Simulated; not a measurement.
# I2 on HfN (111), part 3 of 4

Aim: for HfN, adsorb I2 from several starts and take the binding apart.

DFT PBE+D3(BJ), scalar-relativistic, plane waves, PAW.

**4. The lowest end once more, with its density**

input.yaml

```yaml
crystal:
  lattice:
    - [6.3878118675, 0.0, 0.0]
    - [-3.1939059338, 5.5320073519, 0.0]
    - [0.0, 0.0, 24.5195331868]
  atoms:
    - { symbol: "N", position: [0.1666666667, 0.3333333333, 0.3262704856] }
    - { symbol: "N", position: [0.1666666667, 0.8333333333, 0.3262704856] }
    - { symbol: "N", position: [0.6666666667, 0.3333333333, 0.3262704856] }
    - { symbol: "N", position: [0.6666666667, 0.8333333333, 0.3262704856] }
    - { symbol: Hf, position: [0.3333333333, 0.1666666667, 0.3794487671] }
    - { symbol: Hf, position: [0.3333333333, 0.6666666667, 0.3794487671] }
    - { symbol: Hf, position: [0.8333333333, 0.1666666667, 0.3794487671] }
    - { symbol: Hf, position: [0.8333333333, 0.6666666667, 0.3794487671] }
    - { symbol: "N", position: [0.5, 0.5, 0.4326270485] }
    - { symbol: "N", position: [0.5, 0.0, 0.4326270485] }
    - { symbol: "N", position: [0.0, 0.5, 0.4326270485] }
    - { symbol: "N", position: [0.0, 0.0, 0.4326270485] }
    - { symbol: Hf, position: [0.6676955678, 0.3337313818, 0.4878072475] }
    - { symbol: Hf, position: [0.6666600212, 0.8332742896, 0.4880416489] }
    - { symbol: Hf, position: [0.166087876, 0.3337680207, 0.4878056778] }
    - { symbol: Hf, position: [0.1661587345, 0.8322305059, 0.4878065998] }
    - { symbol: "N", position: [0.8335318832, 0.6664422025, 0.5394736422] }
    - { symbol: "N", position: [0.833497485, 0.1669115656, 0.5394903013] }
    - { symbol: "N", position: [0.3329255194, 0.666420101, 0.539491774] }
    - { symbol: "N", position: [0.333271295, 0.1664876682, 0.5374088664] }
    - { symbol: Hf, position: [-0.0001210475, 0.4998404611, 0.5970145659] }
    - { symbol: Hf, position: [0.0055133943, 0.0026276515, 0.5910006636] }
    - { symbol: Hf, position: [0.4971205852, 0.4941540816, 0.5909405663] }
    - { symbol: Hf, position: [0.4971990134, 0.0026619404, 0.5910031163] }
    - { symbol: I, position: [0.6662125864, 0.8321560123, 0.6811441764] }
    - { symbol: I, position: [0.9991946551, 1.4976917531, 0.7096845273] }
basis:
  ecutwfc: 420
kpoints:
  mp_grid: { grid: [4, 4, 1] }
hamiltonian:
  xc: pbe
  dispersion: d3bj
scf:
  occupations: { method: gaussian, width: 0.1 }
output:
  forces: true
  eigenvalues: true
  write_density: true
  volumetric_format: npy
efield:
  axis: 3
  dipole_correction: true
  ramp_width: 0.04
```

Command:

```console
$ dft run input.yaml --threads 4 --pin off --max-ram 10240MiB --backend cpu --events-out ev --progress --plain --runs-dir out
```

What it wrote:

```text
Warning: RAYON_NUM_THREADS=4 ignored (pool sized by the plan → 4); use --threads N
Engine: dft, x86_64-unknown-linux-gnu
Pseudopotentials: kind: paw
Pseudopotential: N, paw, valence charge 5, recommended cutoff 420 eV (normal), N.paw
Pseudopotential: Hf, paw, valence charge 26, recommended cutoff 420 eV (normal), Hf.paw
Pseudopotential: I, paw, valence charge 17, recommended cutoff 420 eV (normal), I.paw
Functional definition: PBE
  parameter kappa = 0.804
  parameter beta = 0.06672455060314922
  exchange = pbe_x(kappa = kappa, mu = beta*pi^2/3)
  correlation = pbe_c(beta = beta)
Crystal: 26 atoms, lattice volume = 866.457 Å³
Basis set: ecut = 420 eV, 16989 PW (Γ), exchange–correlation on 90×90×360 points (8 copies of the dense FFT grid, shifted against one another)
Bands: 244, of which v1, the nominal top of the filled ones, is band 203 counted from 1 (202 counted from 0)
Symmetry: 1 space group operations
Space group: P1 (ITA 1), of the structure as read, at distance tolerance 9.5e-5 Å
k-points: 10 of 16 (time reversal used)
Non-local potential: N, projectors of the file, l = 0: 2, l = 1: 2, l = 2: 1
Non-local potential: Hf, projectors of the file, l = 0: 3, l = 1: 2, l = 2: 2, l = 3: 3
Non-local potential: I, projectors of the file, l = 0: 2, l = 1: 2, l = 2: 2, l = 3: 2
PAW form: soft (Blöchl's): semilocal exchange-correlation on the pseudo side does not see the compensation charge
PAW one-centre angular grid: N, 110 points (default); XC on 64 Gauss nodes
PAW one-centre angular grid: Hf, 590 points (default); XC on 64 Gauss nodes
PAW one-centre angular grid: I, 590 points (default); XC on 64 Gauss nodes
Initial density: superposition of atomic densities (neutral atoms: chi_scale 0, normalization atom), corrected by the library's trained network
Initial wavefunctions: pseudopotential atomic-orbital guess
Functional: x = pbe(κ = 0.804, μ = 0.2195149727645171), c = pbe(β = 0.06672455060314922)
SCF iter   1: F=—  HF=-208323.571481 eV  |F-HF|=—  |Δ(HF+E_count)|=         —  Δρ=1.36e-2  dr2=1.84e1  ethr=1.77e-3  p=0.649 e·Å  D=1.35e-1 V/Å  ΔV_dip=-3.32 eV  dr2_dipole=9.11e0  V_vac-E_F(+/−)=4.78/8.10 eV  ⟨swp⟩=7.0  Hψ=9615  notcnv=0  defer=174
efield: sawtooth ramp at fractional position 0.9980 (placed from the atoms, in the widest stretch of the axis that holds none; the zero of the levels goes with the place), width 0.0400; the density the first Hamiltonian is built on has a dipole p = 0.649 e·Å; the dipole correction subtracts the counter field D = 1.35e-1 V/Å, which shifts the + side's vacuum level by -3.32 eV against the − side's; the planar-averaged density in the ramp window peaks in size at 8.9e-5 e/Å³
preconditioner: auto → LDOS  [insulator: Δε(μ)=0.107 eV  Ē_g=17.065 eV  σ=0.100 eV  W_gap=0.54  n_scr=228 (ndim 8)  ℏωp=24.0 eV  f_vac=0.550  D(μ)=10.79/eV (n_scr^D=52)  ε∞_Penn≈3.0  β→1.0]
SCF iter   2: F=—  HF=-208324.291045 eV  |F-HF|=—  |Δ(HF+E_count)|=   7.20e-1  Δρ=3.33e-2  dr2=1.12e2  ethr=1.77e-3  p=0.887 e·Å  D=1.85e-1 V/Å  ΔV_dip=-4.54 eV  dr2_dipole=4.94e1  V_vac-E_F(+/−)=3.99/8.53 eV  ⟨swp⟩=2.0  Hψ=3032  notcnv=0  defer=330  recentre
SCF iter   3: F=—  HF=-208323.164433 eV  |F-HF|=—  |Δ(HF+E_count)|=    1.13e0  Δρ=8.19e-3  dr2=9.44e0  ethr=1.77e-3  p=0.703 e·Å  D=1.47e-1 V/Å  ΔV_dip=-3.60 eV  dr2_dipole=4.65e0  V_vac-E_F(+/−)=4.61/8.21 eV  ⟨swp⟩=2.0  Hψ=3009  notcnv=0  defer=282
SCF iter   4: F=—  HF=-208322.980709 eV  |F-HF|=—  |Δ(HF+E_count)|=   1.84e-1  Δρ=5.36e-3  dr2=3.25e0  ethr=1.77e-3  p=0.739 e·Å  D=1.54e-1 V/Å  ΔV_dip=-3.78 eV  dr2_dipole=1.59e0  V_vac-E_F(+/−)=4.47/8.25 eV  ⟨swp⟩=1.0  Hψ=2606  notcnv=0  defer=289
SCF iter   5: F=—  HF=-208322.920041 eV  |F-HF|=—  |Δ(HF+E_count)|=   6.07e-2  Δρ=1.73e-3  dr2=1.96e-1  ethr=8.00e-4  p=0.771 e·Å  D=1.61e-1 V/Å  ΔV_dip=-3.95 eV  dr2_dipole=8.72e-2  V_vac-E_F(+/−)=4.36/8.31 eV  ⟨swp⟩=1.0  Hψ=2311  notcnv=0  defer=315
SCF iter   6: F=—  HF=-208322.918836 eV  |F-HF|=—  |Δ(HF+E_count)|=   1.21e-3  Δρ=9.76e-4  dr2=2.92e-2  ethr=4.82e-5  p=0.784 e·Å  D=1.64e-1 V/Å  ΔV_dip=-4.01 eV  dr2_dipole=5.28e-3  V_vac-E_F(+/−)=4.32/8.33 eV  ⟨swp⟩=2.0  Hψ=2254  notcnv=0  defer=315
SCF iter   7: F=—  HF=-208322.918775 eV  |F-HF|=—  |Δ(HF+E_count)|=   6.04e-5  Δρ=8.96e-4  dr2=7.42e-2  ethr=7.18e-6  p=0.788 e·Å  D=1.65e-1 V/Å  ΔV_dip=-4.04 eV  dr2_dipole=3.45e-2  V_vac-E_F(+/−)=4.30/8.33 eV  ⟨swp⟩=2.0  Hψ=2569  notcnv=0  defer=315  recentre
SCF iter   8: F=—  HF=-208322.918004 eV  |F-HF|=—  |Δ(HF+E_count)|=   7.71e-4  Δρ=3.92e-4  dr2=9.97e-3  ethr=7.18e-6  p=0.784 e·Å  D=1.64e-1 V/Å  ΔV_dip=-4.01 eV  dr2_dipole=3.24e-3  V_vac-E_F(+/−)=4.32/8.33 eV  ⟨swp⟩=1.0  Hψ=2606  notcnv=0  defer=318
SCF iter   9: F=—  HF=-208322.917775 eV  |F-HF|=—  |Δ(HF+E_count)|=   2.29e-4  Δρ=1.31e-4  dr2=1.70e-3  ethr=2.45e-6  p=0.784 e·Å  D=1.64e-1 V/Å  ΔV_dip=-4.01 eV  dr2_dipole=8.28e-4  V_vac-E_F(+/−)=4.31/8.33 eV  ⟨swp⟩=2.1  Hψ=2317  notcnv=0  defer=318
SCF iter  10: F=—  HF=-208322.917780 eV  |F-HF|=—  |Δ(HF+E_count)|=   5.04e-6  Δρ=6.49e-5  dr2=3.60e-4  ethr=4.19e-7  p=0.785 e·Å  D=1.64e-1 V/Å  ΔV_dip=-4.02 eV  dr2_dipole=1.76e-4  V_vac-E_F(+/−)=4.31/8.33 eV  ⟨swp⟩=1.7  Hψ=2396  notcnv=0  defer=318
SCF iter  11: F=—  HF=-208322.917775 eV  |F-HF|=—  |Δ(HF+E_count)|=   4.82e-6  Δρ=1.43e-5  dr2=1.29e-5  ethr=8.87e-8  p=0.785 e·Å  D=1.64e-1 V/Å  ΔV_dip=-4.02 eV  dr2_dipole=5.95e-6  V_vac-E_F(+/−)=4.31/8.33 eV  ⟨swp⟩=2.0  Hψ=2700  notcnv=0  defer=318
SCF iter  12: F=—  HF=-208322.917376 eV  |F-HF|=—  |Δ(HF+E_count)|=   3.99e-4  Δρ=1.48e-5  dr2=1.03e-5  ethr=3.18e-9  p=0.785 e·Å  D=1.64e-1 V/Å  ΔV_dip=-4.02 eV  dr2_dipole=4.34e-6  V_vac-E_F(+/−)=4.31/8.33 eV  ⟨swp⟩=2.8  Hψ=3480  notcnv=0  defer=318
SCF iter  13: F=—  HF=-208322.917376 eV  |F-HF|=—  |Δ(HF+E_count)|=   2.10e-7  Δρ=4.93e-6  dr2=2.29e-6  ethr=2.55e-9  p=0.785 e·Å  D=1.64e-1 V/Å  ΔV_dip=-4.02 eV  dr2_dipole=9.57e-7  V_vac-E_F(+/−)=4.31/8.33 eV  ⟨swp⟩=2.1  Hψ=3395  notcnv=0  defer=318
SCF iter  14: F=—  HF=-208322.917376 eV  |F-HF|=—  |Δ(HF+E_count)|=   5.56e-8  Δρ=2.21e-6  dr2=1.92e-7  ethr=5.64e-10  p=0.785 e·Å  D=1.64e-1 V/Å  ΔV_dip=-4.02 eV  dr2_dipole=5.15e-8  V_vac-E_F(+/−)=4.31/8.33 eV  ⟨swp⟩=1.9  Hψ=2610  notcnv=0  defer=318
SCF iter  15: F=-208322.917376 eV  HF=-208322.917376 eV  |F-HF|=1.72e-9  |Δ(HF+E_count)|=   1.09e-8  Δρ=6.39e-7  dr2=7.67e-9  ethr=2.46e-11  p=0.785 e·Å  D=1.64e-1 V/Å  ΔV_dip=-4.02 eV  dr2_dipole=1.42e-9  V_vac-E_F(+/−)=4.31/8.33 eV  ⟨swp⟩=18.4  Hψ=15647  notcnv=0
SCF 1 converged in 15 iterations: F = -208322.917376 eV  dr2 = 7.67e-9
SCF converged after 15 iterations
Free energy (F): -208322.917376 eV
Harris-Foulkes:  -208322.917376 eV  (|F-HF|=1.72e-9)
Internal energy: -208322.813327 eV  (E = F + TS)
E sigma→0 (E₀):  -208322.865352 eV
Entropy (-TS):   -0.104049 eV (-4.002 meV/atom)
Fermi energy:    4.294260 eV
Dipole field:    D = 0.163898 V/Å  (p = 0.784799 e·Å, saw-weighted, corrected)
Work function:   Φ+ = 4.3101 eV   Φ− = 8.3288 eV
Levels:          The Fermi level and band energies are counted from a zero that moves with the ramp; work functions are not
--- Per-component energies (eV) ---
  E_band       = -5592.807107
  E_kinetic    = 7013.295741
  E_local      = -763798.400516  (includes V_loc(G=0)·N_el)
  E_nonlocal   = -14560.430726
  E_hartree    = 377031.492239
  E_xc         = -4578.832672
  E_vxc        = -4371.097423  (∫ρ·V_xc dr)
  E_paw        = -94284.225809  (= ΣΔE_a)
  E_vpaw       = 16025.050724  (= ΣTr[D̂ρ^β])
  E_aug_tail   = 0.001144  (compensation charges beyond the density's cutoff)
  E_efield     = 0.064313  (sawtooth field / dipole correction)
  E_vefield    = 35.806286  (∫n·V_field dr)
  E_ewald      = 284861.522834
  E_disp       = -7.299875  (pairwise vdW)
  E_smearing   = -0.104049  (= −TS)
  E_closure    = -0.000000  (closes the sum)
  Σ components = -208322.917376   (vs F -208322.917376, Δ=0.00e0)
--- Forces (eV/Å), atoms counted from 1 ---
  atom   1  N      0.01342748    -0.00798431     4.79202795
  atom   2  N      0.00004422     0.01526475     4.79200927
  atom   3  N     -0.01335373    -0.00799257     4.79215803
  atom   4  N     -0.00000508    -0.00003247     4.81641449
  atom   5  Hf    -0.00029123     0.00080546    -6.51421055
  atom   6  Hf     0.00227812     0.00080542    -6.49249763
  atom   7  Hf     0.00023398    -0.00194735    -6.49284764
  atom   8  Hf    -0.00196009     0.00087673    -6.49191018
  atom   9  N      0.00065079     0.01383721     1.72433074
  atom  10  N      0.01539891    -0.01075668     1.72355111
  atom  11  N      0.00098362    -0.00298431     1.63617656
  atom  12  N     -0.01396051    -0.01060061     1.72408366
  atom  13  Hf    -0.00255832     0.00213935     0.00338405
  atom  14  Hf    -0.00033573    -0.00113382    -0.02027555
  atom  15  Hf     0.00300627    -0.00080487     0.00418355
  atom  16  Hf    -0.00232256     0.00183161     0.00500490
  atom  17  N     -0.00177915    -0.00219403     0.00833160
  atom  18  N     -0.00128275     0.00077788     0.00751905
  atom  19  N      0.00275271    -0.00105294     0.00615708
  atom  20  N     -0.00114792     0.00145192     0.01174620
  atom  21  Hf     0.00331898    -0.00079507    -0.00931967
  atom  22  Hf    -0.00148138     0.00073565    -0.01572885
  atom  23  Hf    -0.00144682     0.00225813    -0.01352091
  atom  24  Hf     0.00160453    -0.00208379    -0.01360170
  atom  25  I     -0.00051647     0.00271741     0.01526009
  atom  26  I     -0.00125720     0.00686124     0.00159131
  max |Σ_I F_I| component: 1.70e-5 eV/Å
--- Band table (eV; the first three rows and the last of 10) ---
  k-point 0: bands = ["-58.2062", "-58.1624", "-58.1407", "-58.1406", "-58.0313", "-57.9960", "-57.9947", "-57.9933", "-56.7777", "-56.7386", "-56.7386", "-56.7357", "-42.1484", "-42.1375", "-42.1374", "-42.0831", "-42.0831", "-40.9012", "-40.8779", "-40.8776", "-40.8426", "-40.8426", "-27.4417", "-27.4416", "-27.4316", "-27.3199", "-27.1667", "-27.1442", "-27.1442", "-26.9013", "-26.8876", "-26.8873", "-26.8413", "-26.8411", "-26.8411", "-26.7640", "-26.7521", "-26.7512", "-26.7420", "-26.6689", "-26.6688", "-26.5464", "-26.5447", "-26.5439", "-26.4137", "-26.4134", "-25.8928", "-25.8895", "-25.8895", "-25.6001", "-25.4700", "-25.4700", "-25.4672", "-25.3599", "-25.3598", "-25.3598", "-25.2092", "-25.2092", "-12.3201", "-11.5309", "-11.4797", "-11.4793", "-10.9604", "-10.5633", "-10.5535", "-10.5530", "-9.8960", "-8.4497", "-8.1299", "-8.1270", "-8.1270", "-8.1229", "-8.1229", "-8.1207", "-8.1199", "-8.0937", "-8.0909", "-8.0908", "-8.0804", "-8.0804", "-8.0766", "-8.0704", "-8.0703", "-8.0702", "-8.0699", "-8.0579", "-8.0578", "-8.0524", "-8.0523", "-8.0477", "-8.0430", "-8.0429", "-8.0270", "-8.0178", "-8.0177", "-8.0036", "-7.9958", "-7.9954", "-7.9853", "-7.9830", "-7.9803", "-7.9786", "-7.9784", "-7.9698", "-7.9690", "-7.9682", "-7.9656", "-7.9649", "-7.9578", "-7.9549", "-7.9548", "-7.9479", "-7.9471", "-7.9385", "-7.9362", "-7.9323", "-7.9317", "-7.9305", "-7.9300", "-7.9280", "-7.8942", "-7.8932", "-7.8876", "-7.8829", "-7.6828", "-7.2318", "-7.2318", "-7.2305", "-6.7110", "-6.7026", "-6.7013", "-6.7013", "-6.7010", "-6.7010", "-6.6930", "-6.6930", "-6.6912", "-6.6761", "-6.6761", "-6.6727", "-6.6724", "-6.6717", "-6.6716", "-6.6622", "-6.6622", "-6.6541", "-6.6533", "-6.6533", "-6.6516", "-6.6516", "-6.6500", "-6.6224", "-6.5500", "-6.4131", "-6.4129", "-6.4129", "-3.4472", "-3.4469", "-3.4396", "-3.3393", "-1.5572", "-1.5568", "-1.5321", "-1.3108", "-1.2690", "-1.2686", "-1.1227", "-1.1208", "-1.0709", "-0.9843", "-0.9836", "-0.9823", "-0.3807", "-0.3793", "-0.3285", "-0.0945", "-0.0899", "0.0244", "0.3432", "0.3626", "0.3628", "0.6454", "0.6457", "0.8427", "1.4311", "1.4346", "1.4356", "1.8152", "1.8247", "2.7681", "2.8021", "2.8023", "2.8836", "3.6103", "3.6690", "3.6690", "3.8567", "4.2135", "4.2136", "4.2424", "4.2452", "4.2453", "4.6174", "4.6684", "4.6710", "5.0932", "5.0955", "5.1773", "5.1860", "5.1871", "5.7209", "6.6317", "6.6324", "6.9924", "6.9957", "7.0682", "7.3052", "7.4265", "7.4268", "7.7560", "7.8008", "7.8038", "8.0258", "8.0307", "8.0468", "8.1274", "8.2891", "8.3878", "8.3887", "8.5261", "8.5265", "8.7641", "8.8561", "8.8564", "8.9464", "9.1530", "9.5598", "9.6463", "9.7334", "9.7340", "10.0268", "10.0289", "10.1994", "10.2842"]
[... 3 lines left out ...]
```

It took 2.1 min on 4 threads of Intel Xeon at 2.50GHz (Skylake/Cascade Lake), shared host; peak memory 4.2 GiB.

This gives work function 4.31 eV (top face), 8.33 eV (bottom face); dipole along +c 0.785 e·Å per cell.

Plane-averaged electrostatic potential energy of an electron across the slab, counted from the Fermi level:

z (Å), V (eV) and a bar:
```
     2.18       8.33 ##############################
     2.72       8.33 ##############################
     3.00       8.33 ##############################
     3.54       8.33 ##############################
     3.81       8.33 ##############################
     4.36       8.33 ##############################
     4.63       8.33 ##############################
     5.18       8.33 ##############################
     5.72       8.32 ##############################
     5.99       8.31 ##############################
     6.54       8.19 ##############################
     6.81       7.97 ##############################
     7.36       5.61 ##########################
     7.63       1.16 #####################
     8.17      -4.97 #############
     8.72      -7.83 #########
     8.99     -11.44 ####
     9.54     -12.74 ##
     9.81     -10.39 ######
    10.35      -8.41 ########
    10.63      -9.11 #######
    11.17      -7.75 #########
    11.71     -13.82 #
    11.99     -14.63 
    12.53     -10.81 #####
    12.80      -9.27 #######
    13.35      -9.46 #######
    13.62      -8.26 ########
    14.17     -12.42 ###
    14.71     -13.66 #
    14.98     -11.24 ####
    15.53      -2.59 ################
    15.80      -0.74 ##################
    16.35      -0.08 ###################
    16.62      -0.48 ##################
    17.16      -0.99 ##################
    17.71       0.52 ####################
    17.98       1.29 #####################
    18.53       3.42 ########################
    18.80       3.92 ########################
    19.34       4.23 #########################
    19.62       4.28 #########################
    20.16       4.30 #########################
    20.71       4.31 #########################
    20.98       4.31 #########################
    21.52       4.31 #########################
    21.80       4.31 #########################
    22.34       4.31 #########################
    22.61       4.31 #########################
    23.16       4.31 #########################
```

Density in a lattice plane of the grid's cell (edges 6.39 and 24.52 Å, at 0.494 of the third edge), which holds N and Hf and I. It is the smooth density of the valence electrons, not physical close to the nuclei.

Ten even steps from ' ' (0.00 e/Å³) to '@' (32.72 e/Å³):
```
            
            
            
            
            
==          
            
@@    %%    
            
            
            
            
            
            
            
            
            
            
            
            
```
Columns run along the first of these edges and rows up along the second, over one cell in 6 and 20 even steps from the bottom left corner. Atoms in the plane (fractional): N at (0.50, 0.43), N at (1.00, 0.43), Hf at (1.00, 0.60), Hf at (0.50, 0.59), I at (1.00, 0.71).

(Continued in part 4 of 4.)
